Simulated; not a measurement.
# GdOF: from a guess to a relaxed structure, part 2 of 4

Where does this trial cell of GdOF go when cell and atoms are let free?

DFT PBE, scalar-relativistic, plane waves, PAW.

## Step 3: Rough relaxation on the coarse mesh

Input file input.yaml:

```yaml
crystal:
  lattice:
    - [3.89787909, 0.0, 0.0]
    - [-1.94893954, 3.37566231, 0.0]
    - [0.0, 0.0, 4.05011639]
  atoms:
    - { symbol: Gd, position: [0.0, 0.0, 0.0], spin: 7.0 }
    - { symbol: O, position: [0.66666667, 0.33333333, 0.5] }
    - { symbol: F, position: [0.33333333, 0.66666667, 0.5] }
basis:
  ecutwfc: 420
kpoints:
  mp_grid: { grid: [6, 6, 4] }
hamiltonian:
  xc: pbe
scf:
  occupations: { method: gaussian, width: 0.1 }
  lower_state_search: "off"
output:
  forces: true
  stress: true
  eigenvalues: true
  populations: true
magnetization:
  spin_polarized: true
relax:
  adjacent_minimum: "off"
  f_tol: 0.04
  max_steps: 70
  cell: { stress_tol: 0.4 }
```

Launch:

```
$ dft run input.yaml --threads 1 --pin off --max-ram 2560MiB --backend cpu --events-out ev --progress --plain --runs-dir out
```

Log:

```text
Warning: RAYON_NUM_THREADS=1 ignored (pool sized by the plan → 1); use --threads N
Gd: projections on atomic orbitals take those of the free atom [Kr 4d10] 4f7 5s2 5p6 5d1 6s2, of charge +0.00 (hamiltonian.pseudopotentials.projection_atoms); the dataset's partial waves leave at most 2.5e-4 of an orbital's norm unspanned inside its sphere
Engine: dft, aarch64-unknown-linux-gnu
Pseudopotentials: kind: paw
Pseudopotential: Gd, paw, valence charge 18, recommended cutoff 420 eV (normal), Gd.paw
Pseudopotential: O, paw, valence charge 6, recommended cutoff 420 eV (normal), O.paw
Pseudopotential: F, paw, valence charge 7, recommended cutoff 420 eV (normal), F.paw
Functional definition: PBE
  parameter kappa = 0.804
  parameter beta = 0.06672455060314922
  exchange = pbe_x(kappa = kappa, mu = beta*pi^2/3)
  correlation = pbe_c(beta = beta)
Crystal: 3 atoms, lattice volume = 53.291 Å³
Basis set: ecut = 420 eV, 1057 PW (Γ), exchange–correlation on 54×54×60 points (8 copies of the dense FFT grid, shifted against one another)
Bands: 23, of which v1, the nominal top of the filled ones, is band 16 counted from 1 (15 counted from 0)
Symmetry: 12 space group operations
Space group: P-6m2 (ITA 187), of the structure as read, at distance tolerance 3.8e-5 Å
Magnetic group: BNS 187.209 (UNI 1439), of the structure as read, at distance tolerance 3.8e-5 Å
k-points: 21 of 144 (time reversal used)
Non-local potential: Gd, projectors of the file, l = 0: 3, l = 1: 2, l = 2: 2, l = 3: 3
Non-local potential: O, projectors of the file, l = 0: 2, l = 1: 2, l = 2: 1
Non-local potential: F, projectors of the file, l = 0: 2, l = 1: 2, l = 2: 1
PAW form: soft (Blöchl's): semilocal exchange-correlation on the pseudo side does not see the compensation charge
PAW one-centre angular grid: Gd, 590 points (default); XC on 64 Gauss nodes
PAW one-centre angular grid: O, 110 points (default); XC on 64 Gauss nodes
PAW one-centre angular grid: F, 110 points (default); XC on 64 Gauss nodes
Initial density: superposition of atomic densities (chi_scale 0.1, normalization cell, long waves kept (reshape's long-wave potential 0.01 eV rms))
Starting moments: Σ|m| = 7 μB on 1 of 3 sites
Initial wavefunctions: pseudopotential atomic-orbital guess
Functional: x = pbe(κ = 0.804, μ = 0.2195149727645171), c = pbe(β = 0.06672455060314922)
SCF iter   1: F=—  HF=-10754.305587 eV  |F-HF|=—  |Δ(HF+E_count)|=         —  Δρ=7.31e-1 (↑3.56e-1 ↓7.31e-1)  dr2=7.37e2  dr2_m=2.74e1  M=1.276 μB ∫|m|=1.328 μB  β_m=0.02  ethr=3.10e-3  ⟨swp⟩=4.6  Hψ=3667  notcnv=0
Mixer restart at iter 1: flushing history
preconditioner: auto → Kerker (q_TF=auto, 2.493 Å⁻¹)  [metal: Δε(μ)=0.046 eV  Ē_g=12.792 eV  σ=0.100 eV  W_gap=0.25  n_scr=20 (ndim 8)  ℏωp=27.4 eV  f_vac=0.000  D(μ)=3.78/eV (n_scr^D=40)]
spin=Collinear: Kerker preconditioning applied to the charge; magnetization (m = ρ↑ − ρ↓) channel mixes plain (no charge-response kernel on spin).
SCF iter   2: F=—  HF=-10736.374862 eV  |F-HF|=—  |Δ(HF+E_count)|=    1.79e1  Δρ=7.00e-1 (↑3.37e-1 ↓7.00e-1)  dr2=6.68e2  dr2_m=2.60e1  M=0.924 μB ∫|m|=0.970 μB  β_m=0.02  ethr=3.10e-3  ⟨swp⟩=2.6  Hψ=2115  notcnv=0  defer=84
Mixer restart at iter 2: flushing history
SCF iter   3: F=—  HF=-10720.523045 eV  |F-HF|=—  |Δ(HF+E_count)|=    1.59e1  Δρ=6.29e-1 (↑3.11e-1 ↓6.29e-1)  dr2=5.57e2  dr2_m=2.02e1  M=1.205 μB ∫|m|=1.218 μB  β_m=0.03  ethr=3.10e-3  ⟨swp⟩=2.9  Hψ=2127  notcnv=0  defer=86
Mixer restart at iter 3: flushing history
SCF iter   4: F=—  HF=-10709.912299 eV  |F-HF|=—  |Δ(HF+E_count)|=    1.06e1  Δρ=2.68e-1 (↑2.46e-1 ↓2.68e-1)  dr2=1.76e2  dr2_m=2.31e0  M=3.720 μB ∫|m|=3.873 μB  β_m=0.06  ethr=3.10e-3  ⟨swp⟩=3.4  Hψ=2169  notcnv=0  defer=91
Mixer restart at iter 4: flushing history
SCF iter   5: F=—  HF=-10706.949537 eV  |F-HF|=—  |Δ(HF+E_count)|=    2.96e0  Δρ=2.60e-1 (↑1.67e-1 ↓2.60e-1)  dr2=6.19e0  dr2_m=2.14e1  M=7.373 μB ∫|m|=7.607 μB  β_m=0.14  ethr=3.10e-3  ⟨swp⟩=3.7  Hψ=2186  notcnv=0  defer=48
Mixer restart at iter 5: flushing history
SCF iter   6: F=—  HF=-10706.102599 eV  |F-HF|=—  |Δ(HF+E_count)|=   8.47e-1  Δρ=1.97e-1 (↑1.45e-1 ↓1.97e-1)  dr2=4.78e0  dr2_m=1.35e1  M=6.959 μB ∫|m|=7.275 μB  β_m=0.35  ethr=3.10e-3  ⟨swp⟩=3.5  Hψ=1893  notcnv=0  defer=22
Mixer restart at iter 6: flushing history
SCF iter   7: F=—  HF=-10704.813156 eV  |F-HF|=—  |Δ(HF+E_count)|=    1.29e0  Δρ=1.02e-1 (↑1.02e-1 ↓7.70e-2)  dr2=9.06e0  dr2_m=2.82e0  M=6.113 μB ∫|m|=6.414 μB  β_m=0.25  ethr=3.10e-3  ⟨swp⟩=2.1  Hψ=1891  notcnv=0  defer=22
Mixer restart at iter 7: flushing history
SCF iter   8: F=—  HF=-10704.640648 eV  |F-HF|=—  |Δ(HF+E_count)|=   1.73e-1  Δρ=1.32e-1 (↑7.91e-2 ↓1.32e-1)  dr2=1.61e0  dr2_m=5.19e0  M=6.888 μB ∫|m|=7.187 μB  β_m=0.07  ethr=3.10e-3  ⟨swp⟩=2.3  Hψ=1310  notcnv=0  defer=19
Mixer restart at iter 8: flushing history
SCF iter   9: F=—  HF=-10704.506112 eV  |F-HF|=—  |Δ(HF+E_count)|=   1.35e-1  Δρ=1.05e-1 (↑7.42e-2 ↓1.05e-1)  dr2=1.38e0  dr2_m=3.71e0  M=6.681 μB ∫|m|=7.019 μB  β_m=1.00  ethr=3.10e-3  ⟨swp⟩=1.9  Hψ=1086  notcnv=0  defer=11
SCF iter  10: F=—  HF=-10703.687803 eV  |F-HF|=—  |Δ(HF+E_count)|=   8.18e-1  Δρ=1.30e-1 (↑3.99e-2 ↓1.30e-1)  dr2=1.82e1  dr2_m=1.71e0  M=5.401 μB ∫|m|=5.703 μB  β_m=0.30  ethr=3.10e-3  ⟨swp⟩=2.3  Hψ=1921  notcnv=0  defer=11
SCF iter  11: F=—  HF=-10705.525454 eV  |F-HF|=—  |Δ(HF+E_count)|=    1.84e0  Δρ=3.49e-2 (↑3.49e-2 ↓3.01e-2)  dr2=1.26e0  dr2_m=3.00e-1  M=6.203 μB ∫|m|=6.694 μB  β_m=1.00  ethr=3.10e-3  ⟨swp⟩=2.2  Hψ=2246  notcnv=0  defer=15
SCF iter  12: F=—  HF=-10706.298974 eV  |F-HF|=—  |Δ(HF+E_count)|=   7.74e-1  Δρ=7.96e-2 (↑2.85e-2 ↓7.96e-2)  dr2=3.01e0  dr2_m=1.12e0  M=6.940 μB ∫|m|=7.240 μB  β_m=1.00  ethr=3.10e-3  ⟨swp⟩=2.6  Hψ=1778  notcnv=0  defer=15
SCF iter  13: F=—  HF=-10706.469106 eV  |F-HF|=—  |Δ(HF+E_count)|=   1.70e-1  Δρ=3.67e-2 (↑3.32e-2 ↓3.67e-2)  dr2=3.16e0  dr2_m=2.97e-3  M=6.978 μB ∫|m|=7.252 μB  β_m=1.00  ethr=3.10e-3  ⟨swp⟩=2.0  Hψ=1694  notcnv=0  defer=45
SCF iter  14: F=—  HF=-10707.034053 eV  |F-HF|=—  |Δ(HF+E_count)|=   5.65e-1  Δρ=3.36e-2 (↑3.36e-2 ↓3.26e-2)  dr2=2.83e0  dr2_m=4.97e-4  M=6.978 μB ∫|m|=7.258 μB  β_m=0.30  ethr=3.10e-3  ⟨swp⟩=1.6  Hψ=1089  notcnv=0  defer=45
Mixer restart at iter 14: flushing history
spin-set hold released at iteration 14 (site moments contracting): the magnetisation degrees of freedom join the quasi-Newton model from the next iteration; the mixer history was flushed
SCF iter  15: F=—  HF=-10707.088697 eV  |F-HF|=—  |Δ(HF+E_count)|=   5.46e-2  Δρ=1.06e-1 (↑4.13e-2 ↓1.06e-1)  dr2=7.88e0  dr2_m=1.60e0  M=5.904 μB ∫|m|=6.359 μB  β_m=0.21  ethr=3.10e-3  ⟨swp⟩=3.0  Hψ=1947  notcnv=0  defer=45
SCF iter  16: F=—  HF=-10707.124237 eV  |F-HF|=—  |Δ(HF+E_count)|=   3.55e-2  Δρ=3.14e-2 (↑2.20e-2 ↓3.14e-2)  dr2=1.87e0  dr2_m=1.25e-2  M=6.941 μB ∫|m|=7.261 μB  β_m=0.07  ethr=3.10e-3  ⟨swp⟩=2.4  Hψ=1732  notcnv=0  defer=16
SCF iter  17: F=—  HF=-10707.082202 eV  |F-HF|=—  |Δ(HF+E_count)|=   4.20e-2  Δρ=2.58e-2 (↑1.55e-2 ↓2.58e-2)  dr2=1.10e0  dr2_m=1.40e-2  M=6.937 μB ∫|m|=7.286 μB  β_m=0.10  ethr=3.10e-3  ⟨swp⟩=1.5  Hψ=1377  notcnv=0  defer=20
SCF iter  18: F=—  HF=-10707.102055 eV  |F-HF|=—  |Δ(HF+E_count)|=   1.99e-2  Δρ=5.47e-2 (↑2.21e-2 ↓5.47e-2)  dr2=1.71e0  dr2_m=4.95e-1  M=6.236 μB ∫|m|=6.819 μB  β_m=0.21  ethr=3.10e-3  ⟨swp⟩=2.8  Hψ=1450  notcnv=0  defer=20
SCF iter  19: F=—  HF=-10707.164172 eV  |F-HF|=—  |Δ(HF+E_count)|=   6.21e-2  Δρ=5.67e-2 (↑2.10e-2 ↓5.67e-2)  dr2=2.15e0  dr2_m=4.56e-1  M=6.163 μB ∫|m|=6.819 μB  β_m=0.55  ethr=3.10e-3  ⟨swp⟩=1.4  Hψ=1140  notcnv=0  defer=20
SCF iter  20: F=—  HF=-10707.128443 eV  |F-HF|=—  |Δ(HF+E_count)|=   3.57e-2  Δρ=5.01e-3 (↑4.45e-3 ↓5.01e-3)  dr2=1.18e-2  dr2_m=7.21e-3  M=6.616 μB ∫|m|=7.235 μB  β_m=0.49  ethr=3.10e-3  ⟨swp⟩=1.4  Hψ=966  notcnv=0  defer=20
SCF iter  21: F=—  HF=-10707.129548 eV  |F-HF|=—  |Δ(HF+E_count)|=   1.10e-3  Δρ=5.01e-3 (↑3.70e-3 ↓5.01e-3)  dr2=1.18e-2  dr2_m=6.26e-3  M=6.567 μB ∫|m|=7.239 μB  β_m=0.74  ethr=3.80e-5  ⟨swp⟩=2.0  Hψ=1469  notcnv=0  defer=28
SCF iter  22: F=—  HF=-10707.137922 eV  |F-HF|=—  |Δ(HF+E_count)|=   8.37e-3  Δρ=1.74e-2 (↑5.45e-3 ↓1.74e-2)  dr2=2.08e-1  dr2_m=3.91e-2  M=6.760 μB ∫|m|=7.400 μB  β_m=0.87  ethr=3.80e-5  ⟨swp⟩=2.1  Hψ=1714  notcnv=0  defer=25  recentre
SCF iter  23: F=—  HF=-10707.132406 eV  |F-HF|=—  |Δ(HF+E_count)|=   5.52e-3  Δρ=7.49e-3 (↑1.20e-3 ↓7.49e-3)  dr2=3.69e-2  dr2_m=6.52e-3  M=6.660 μB ∫|m|=7.358 μB  β_m=0.94  ethr=3.80e-5  ⟨swp⟩=2.3  Hψ=1371  notcnv=0  defer=21
SCF iter  24: F=—  HF=-10707.132403 eV  |F-HF|=—  |Δ(HF+E_count)|=   3.61e-6  Δρ=5.81e-3 (↑9.13e-4 ↓5.81e-3)  dr2=2.30e-2  dr2_m=3.96e-3  M=6.626 μB ∫|m|=7.367 μB  β_m=0.88  ethr=3.80e-5  ⟨swp⟩=1.0  Hψ=1002  notcnv=0  defer=21
SCF iter  25: F=—  HF=-10707.132851 eV  |F-HF|=—  |Δ(HF+E_count)|=   4.48e-4  Δρ=1.26e-3 (↑4.45e-4 ↓1.26e-3)  dr2=7.40e-4  dr2_m=2.85e-4  M=6.544 μB ∫|m|=7.398 μB  β_m=0.90  ethr=3.80e-5  ⟨swp⟩=1.4  Hψ=1012  notcnv=0  defer=18
SCF iter  26: F=—  HF=-10707.132972 eV  |F-HF|=—  |Δ(HF+E_count)|=   1.21e-4  Δρ=1.51e-3 (↑1.51e-3 ↓9.83e-4)  dr2=6.40e-4  dr2_m=6.19e-4  M=6.527 μB ∫|m|=7.398 μB  β_m=0.90  ethr=2.39e-6  ⟨swp⟩=2.4  Hψ=1624  notcnv=0  defer=3
SCF iter  27: F=—  HF=-10707.133392 eV  |F-HF|=—  |Δ(HF+E_count)|=   4.20e-4  Δρ=1.35e-3 (↑2.98e-4 ↓1.35e-3)  dr2=1.21e-3  dr2_m=2.23e-4  M=6.529 μB ∫|m|=7.434 μB  β_m=0.95  ethr=2.06e-6  ⟨swp⟩=2.0  Hψ=1492  notcnv=0  defer=3
SCF iter  28: F=—  HF=-10707.133442 eV  |F-HF|=—  |Δ(HF+E_count)|=   5.04e-5  Δρ=1.22e-3 (↑5.34e-4 ↓1.22e-3)  dr2=1.40e-3  dr2_m=1.66e-4  M=6.526 μB ∫|m|=7.443 μB  β_m=0.78  ethr=2.06e-6  ⟨swp⟩=1.5  Hψ=1012  notcnv=0
SCF iter  29: F=—  HF=-10707.133404 eV  |F-HF|=—  |Δ(HF+E_count)|=   3.82e-5  Δρ=5.18e-4 (↑2.89e-4 ↓5.18e-4)  dr2=1.67e-4  dr2_m=5.00e-5  M=6.503 μB ∫|m|=7.437 μB  β_m=0.66  ethr=2.06e-6  ⟨swp⟩=1.0  Hψ=967  notcnv=0
SCF iter  30: F=—  HF=-10707.133402 eV  |F-HF|=—  |Δ(HF+E_count)|=   2.06e-6  Δρ=1.21e-4 (↑7.19e-5 ↓1.21e-4)  dr2=4.01e-6  dr2_m=3.57e-6  M=6.507 μB ∫|m|=7.441 μB  β_m=0.83  ethr=5.38e-7  ⟨swp⟩=1.0  Hψ=966  notcnv=0
SCF iter  31: F=—  HF=-10707.133435 eV  |F-HF|=—  |Δ(HF+E_count)|=   3.27e-5  Δρ=1.33e-4 (↑6.31e-5 ↓1.33e-4)  dr2=1.12e-5  dr2_m=2.81e-6  M=6.505 μB ∫|m|=7.443 μB  β_m=0.83  ethr=1.29e-8  ⟨swp⟩=2.0  Hψ=1410  notcnv=0
SCF iter  32: F=-10707.133434 eV  HF=-10707.133434 eV  |F-HF|=3.17e-8  |Δ(HF+E_count)|=   3.26e-7  Δρ=1.21e-5 (↑1.21e-5 ↓9.85e-6)  dr2=7.34e-8  dr2_m=4.68e-8  M=6.507 μB ∫|m|=7.444 μB  ethr=3.23e-10  ⟨swp⟩=4.3  Hψ=4587  notcnv=0
SCF 1 converged in 32 iterations: F = -10707.133434 eV  dr2 = 7.34e-8
relax step   1: F+E_penalty+E_count = -10707.13343444 eV  Δ(F+E_penalty+E_count) = +0.000e0 eV  max|allowed force component| = 3.739e-17 eV/Å  Δτ_max = 0.0000 Å  P = -13.664 GPa  Ω = 53.291 Å³  (32 SCF iters, dr2 threshold 1.00e-7 eV, accepted)
[... from here on, the SCF cycles and remarks between the steps are left out ...]
relax step   2: F+E_penalty+E_count = -10707.94184439 eV  Δ(F+E_penalty+E_count) = -8.084e-1 eV  max|allowed force component| = 1.850e-17 eV/Å  Δτ_max = 0.0000 Å  P = -14.275 GPa  Ω = 51.026 Å³  energy of the carried Pulay correction = +6.257e-3 eV  (30 SCF iters, dr2 threshold 3.00e-7 eV, accepted)
relax step   3: F+E_penalty+E_count = -10708.70418177 eV  Δ(F+E_penalty+E_count) = -7.623e-1 eV  max|allowed force component| = 5.782e-17 eV/Å  Δτ_max = 0.0000 Å  P = -14.544 GPa  Ω = 48.663 Å³  energy of the carried Pulay correction = +1.317e-2 eV  (14 SCF iters, dr2 threshold 3.00e-7 eV, accepted)
relax step   4: F+E_penalty+E_count = -10709.38568545 eV  Δ(F+E_penalty+E_count) = -6.815e-1 eV  max|allowed force component| = 4.973e-17 eV/Å  Δτ_max = 0.0000 Å  P = -13.442 GPa  Ω = 45.831 Å³  energy of the carried Pulay correction = +2.209e-2 eV  (13 SCF iters, dr2 threshold 3.00e-7 eV, accepted)
relax step   5: F+E_penalty+E_count = -10709.93511628 eV  Δ(F+E_penalty+E_count) = -5.494e-1 eV  max|allowed force component| = 7.469e-17 eV/Å  Δτ_max = 0.0000 Å  P = -8.947 GPa  Ω = 41.949 Å³  energy of the carried Pulay correction = +3.556e-2 eV  (12 SCF iters, dr2 threshold 3.00e-7 eV, accepted)
relax step   6: F+E_penalty+E_count = -10710.23911475 eV  Δ(F+E_penalty+E_count) = -3.040e-1 eV  max|allowed force component| = 7.941e-17 eV/Å  Δτ_max = 0.0000 Å  P = -4.052 GPa  Ω = 39.089 Å³  energy of the carried Pulay correction = +4.607e-2 eV  (10 SCF iters, dr2 threshold 3.00e-7 eV, accepted)
relax step   7: F+E_penalty+E_count = -10710.28050350 eV  Δ(F+E_penalty+E_count) = -4.139e-2 eV  max|allowed force component| = 4.009e-17 eV/Å  Δτ_max = 0.0000 Å  P = +2.348 GPa  Ω = 36.842 Å³  energy of the carried Pulay correction = +5.498e-2 eV  (10 SCF iters, dr2 threshold 3.00e-7 eV, accepted)
relax step   8: F+E_penalty+E_count = -10710.28286137 eV  Δ(F+E_penalty+E_count) = -2.358e-3 eV  max|allowed force component| = 6.091e-17 eV/Å  Δτ_max = 0.0000 Å  P = +0.009 GPa  Ω = 37.530 Å³  energy of the carried Pulay correction = +5.217e-2 eV  (8 SCF iters, dr2 threshold 3.00e-7 eV, accepted)
relax step   9: F+E_penalty+E_count = -10710.27241566 eV  Δ(F+E_penalty+E_count) = +1.045e-2 eV  max|allowed force component| = 6.168e-17 eV/Å  Δτ_max = 0.0000 Å  P = -0.589 GPa  Ω = 37.530 Å³  stress off target by 7.05e-1 GPa  SCF on the basis re-selected at this cell (its energy is not comparable with the rows above)  (7 SCF iters)
relax step  10: F+E_penalty+E_count = -10710.27344186 eV  Δ(F+E_penalty+E_count) = -1.026e-3 eV  max|allowed force component| = 7.710e-17 eV/Å  Δτ_max = 0.0000 Å  P = +0.026 GPa  Ω = 37.351 Å³  energy of the carried Pulay correction = +6.995e-4 eV  (6 SCF iters, dr2 threshold 3.00e-7 eV, accepted)
relax step  11: F+E_penalty+E_count = -10710.27271912 eV  Δ(F+E_penalty+E_count) = +7.227e-4 eV  max|allowed force component| = 7.556e-17 eV/Å  Δτ_max = 0.0000 Å  P = -0.008 GPa  Ω = 37.351 Å³  stress off target by 1.16e-2 GPa  SCF on the basis re-selected at this cell (its energy is not comparable with the rows above)  (6 SCF iters)
basis re-selected at this cell: Δ(F+E_penalty+E_count) = +7.227e-4 eV, ΔP = -0.034 GPa vs the last step (what re-selecting the basis moved, of the pressure what is left beyond the Pulay correction that the steps carried, after the strain that the cell walked since its last selection, with what the two solves' SCF thresholds leave and, on support functions, any second-order correction that the steps lacked; it is no measure of the basis error at this ecutwfc). This SCF's stress stands 1.16e-2 GPa from its target on what of the cell is left free (relax.cell.stress_tol is 4.00e-1 GPa) and its largest allowed force component is 7.56e-17 eV/Å (relax.f_tol is 4.00e-2 eV/Å): within both
SCF converged after 6 iterations
Magnetization: 7.0301 μB (19.0150 up, 11.9850 down)
Absolute magnetization: 7.0309 μB (∫|ρ↑−ρ↓|, with the PAW one-centre terms)
Spin contamination: 0.0236 ħ² per cell (⟨S²⟩ above its minimum at these occupations)
Per-site moments (μB) at R_I (Å): [(6.87497075567158, 1.0950961939573576), (0.011872584014600295, 0.9095710238979836), (0.016036717971044525, 0.9095710238979836)]
Free energy (F): -10710.272719 eV
Harris-Foulkes:  -10710.272719 eV  (|F-HF|=1.46e-10)
Internal energy: -10710.270425 eV  (E = F + TS)
E sigma→0 (E₀):  -10710.271572 eV
Entropy (-TS):   -0.002294 eV (-0.765 meV/atom)
Fermi energy:    13.483429 eV
--- Per-component energies (eV) ---
  E_band       = 56.897421
  E_kinetic    = 781.868103
  E_local      = -2358.836840  (includes V_loc(G=0)·N_el)
  E_nonlocal   = 414.037304
  E_hartree    = 938.189856
  E_xc         = -387.228682
  E_vxc        = -449.952292  (∫ρ·V_xc dr)
  E_paw        = -6808.884298  (= ΣΔE_a)
  E_vpaw       = -206.602768  (= ΣTr[D̂ρ^β])
  E_aug_tail   = 0.004390  (compensation charges beyond the density's cutoff)
  E_ewald      = -3289.420258
  E_smearing   = -0.002294  (= −TS)
  E_closure    = 0.000000  (closes the sum)
  Σ components = -10710.272719   (vs F -10710.272719, Δ=0.00e0)
--- Forces (eV/Å), atoms counted from 1 ---
  atom   1  Gd     0.00000000     0.00000000    -0.00000000
  atom   2  O      0.00000000     0.00000000    -0.00000000
  atom   3  F     -0.00000000    -0.00000000     0.00000000
  max |Σ_I F_I| component: 1.39e-17 eV/Å
--- Stress (GPa, compression-positive) ---
       -0.011648      -0.000000       0.000000
       -0.000000      -0.011648      -0.000000
        0.000000      -0.000000      -0.000737
  P = ⅓ Tr σ = -0.0080 GPa (-0.080 kbar)
--- Band table (eV; the first three rows and the last of 42) ---
  k-point 0 ↑: bands = ["-31.3842", "-9.9525", "-8.5360", "-8.5360", "-7.9867", "-2.7204", "7.6804", "7.6804", "8.8222", "9.1723", "9.1723", "9.4184", "9.4184", "9.4347", "9.4571", "9.7440", "12.4088", "12.4088", "12.8879", "13.0866", "16.9890", "18.9287", "18.9287"]
  k-point 1 ↑: bands = ["-31.2781", "-10.3170", "-8.5115", "-8.4108", "-8.4108", "-2.4126", "7.8101", "7.8237", "7.8237", "9.2491", "9.2575", "9.2575", "9.4193", "9.4600", "9.5630", "9.5630", "11.8245", "11.8765", "11.8765", "16.3579", "17.6762", "17.6762", "19.0958"]
  k-point 2 ↑: bands = ["-31.1690", "-10.8858", "-8.7000", "-8.2814", "-8.2814", "-2.1184", "6.8206", "7.9390", "7.9390", "9.1645", "9.1748", "9.4245", "9.4245", "9.4628", "9.6474", "9.6474", "11.1903", "11.4011", "11.4011", "16.6167", "16.6167", "18.4326", "18.4326"]
  k-point 20 ↓: bands = ["-28.0654", "-9.6565", "-7.7568", "-6.2774", "-6.2673", "-2.8045", "7.9243", "8.1453", "8.8312", "10.4986", "10.9191", "13.6405", "14.3629", "14.5786", "14.5794", "14.6134", "14.6674", "14.6769", "14.6947", "18.6335", "19.5753", "20.1249", "20.4839"]
--- Relaxed structure (9 steps of the walk, 9 accepted, 2 SCFs on fresh bases) ---
  F+E_penalty+E_count = -10710.27271912 eV   max|allowed force component| = 7.556e-17 eV/Å   (the final SCF, on the basis selected at the relaxed cell)
  cell:  # Å, volume = 37.3513 Å³
    - [3.8192078217787953, -2.828487700918194e-9, 0.0]
    - [-1.9096039084398553, 3.307530997406911, 0.0]
    - [0.0, 0.0, 2.956845320651183]
  atoms:
    - { symbol: Gd, position: [-5.776046443324764e-35, -9.905103258131595e-35, 0.0] }
    - { symbol: O, position: [0.6666666666666666, 0.33333333333333337, 0.5] }
    - { symbol: F, position: [0.3333333333333333, 0.6666666666666667, 0.5] }
--- Löwdin populations: 3 sites ---
  site symbol       q [e]    m [muB]
     0     Gd     16.9209     6.9881
     1      O      6.6116     0.0201
     2      F      7.3938     0.0205
  spilling = 0.002376 (of n_electrons = 31.000000)
```

Wall time 85 s (1 thread of Arm Neoverse V2, shared host); peak memory 0.35 GiB.

Step by step:

| step | E - E(step 1) (eV/cell) | largest force component (eV/Å) | pressure (GPa) | volume (Å³) |
| --- | --- | --- | --- | --- |
| 1 | 0.0000 | 0.0000 | -13.66 | 53.29 |
| 2 | -0.8084 | 0.0000 | -14.28 | 51.03 |
| 3 | -1.5707 | 0.0000 | -14.54 | 48.66 |
| 4 | -2.2523 | 0.0000 | -13.44 | 45.83 |
| 5 | -2.8017 | 0.0000 | -8.95 | 41.95 |
| 6 | -3.1057 | 0.0000 | -4.05 | 39.09 |
| 7 | -3.1471 | 0.0000 | 2.35 | 36.84 |
| 8 | -3.1494 | 0.0000 | 0.01 | 37.53 |
| 9 | -3.1390 | 0.0000 | -0.59 | 37.53 |
| 10 | -3.1400 | 0.0000 | 0.03 | 37.35 |
| 11 | -3.1393 | 0.0000 | -0.01 | 37.35 |

Step 1 is the start. Steps 9, 11 each repeat the geometry before them on a plane-wave basis chosen anew, so the energy can jump there without any move.

|  | before | after | change |
| --- | --- | --- | --- |
| a (Å) | 3.898 | 3.819 | -2.0 % |
| b (Å) | 3.898 | 3.819 | -2.0 % |
| c (Å) | 4.050 | 2.957 | -27.0 % |
| volume (Å³/atom) | 17.76 | 12.45 | -29.9 % |
| shortest distance (Å) | 2.250 | 2.205 | -2.0 % |
| space group (0.01 Å) | P-6m2 | P-6m2 | same |

Forces and stress were held to the start's 12 operations: a distortion of lower symmetry was not tested.

Site by site:

| atom | moment in the atom's sphere (μB) | Löwdin electrons |
| --- | --- | --- |
| Gd1 | 6.87 | 16.92 |
| O2 | 0.01 | 6.61 |
| F3 | 0.02 | 7.39 |

[end of part 2 of 4]
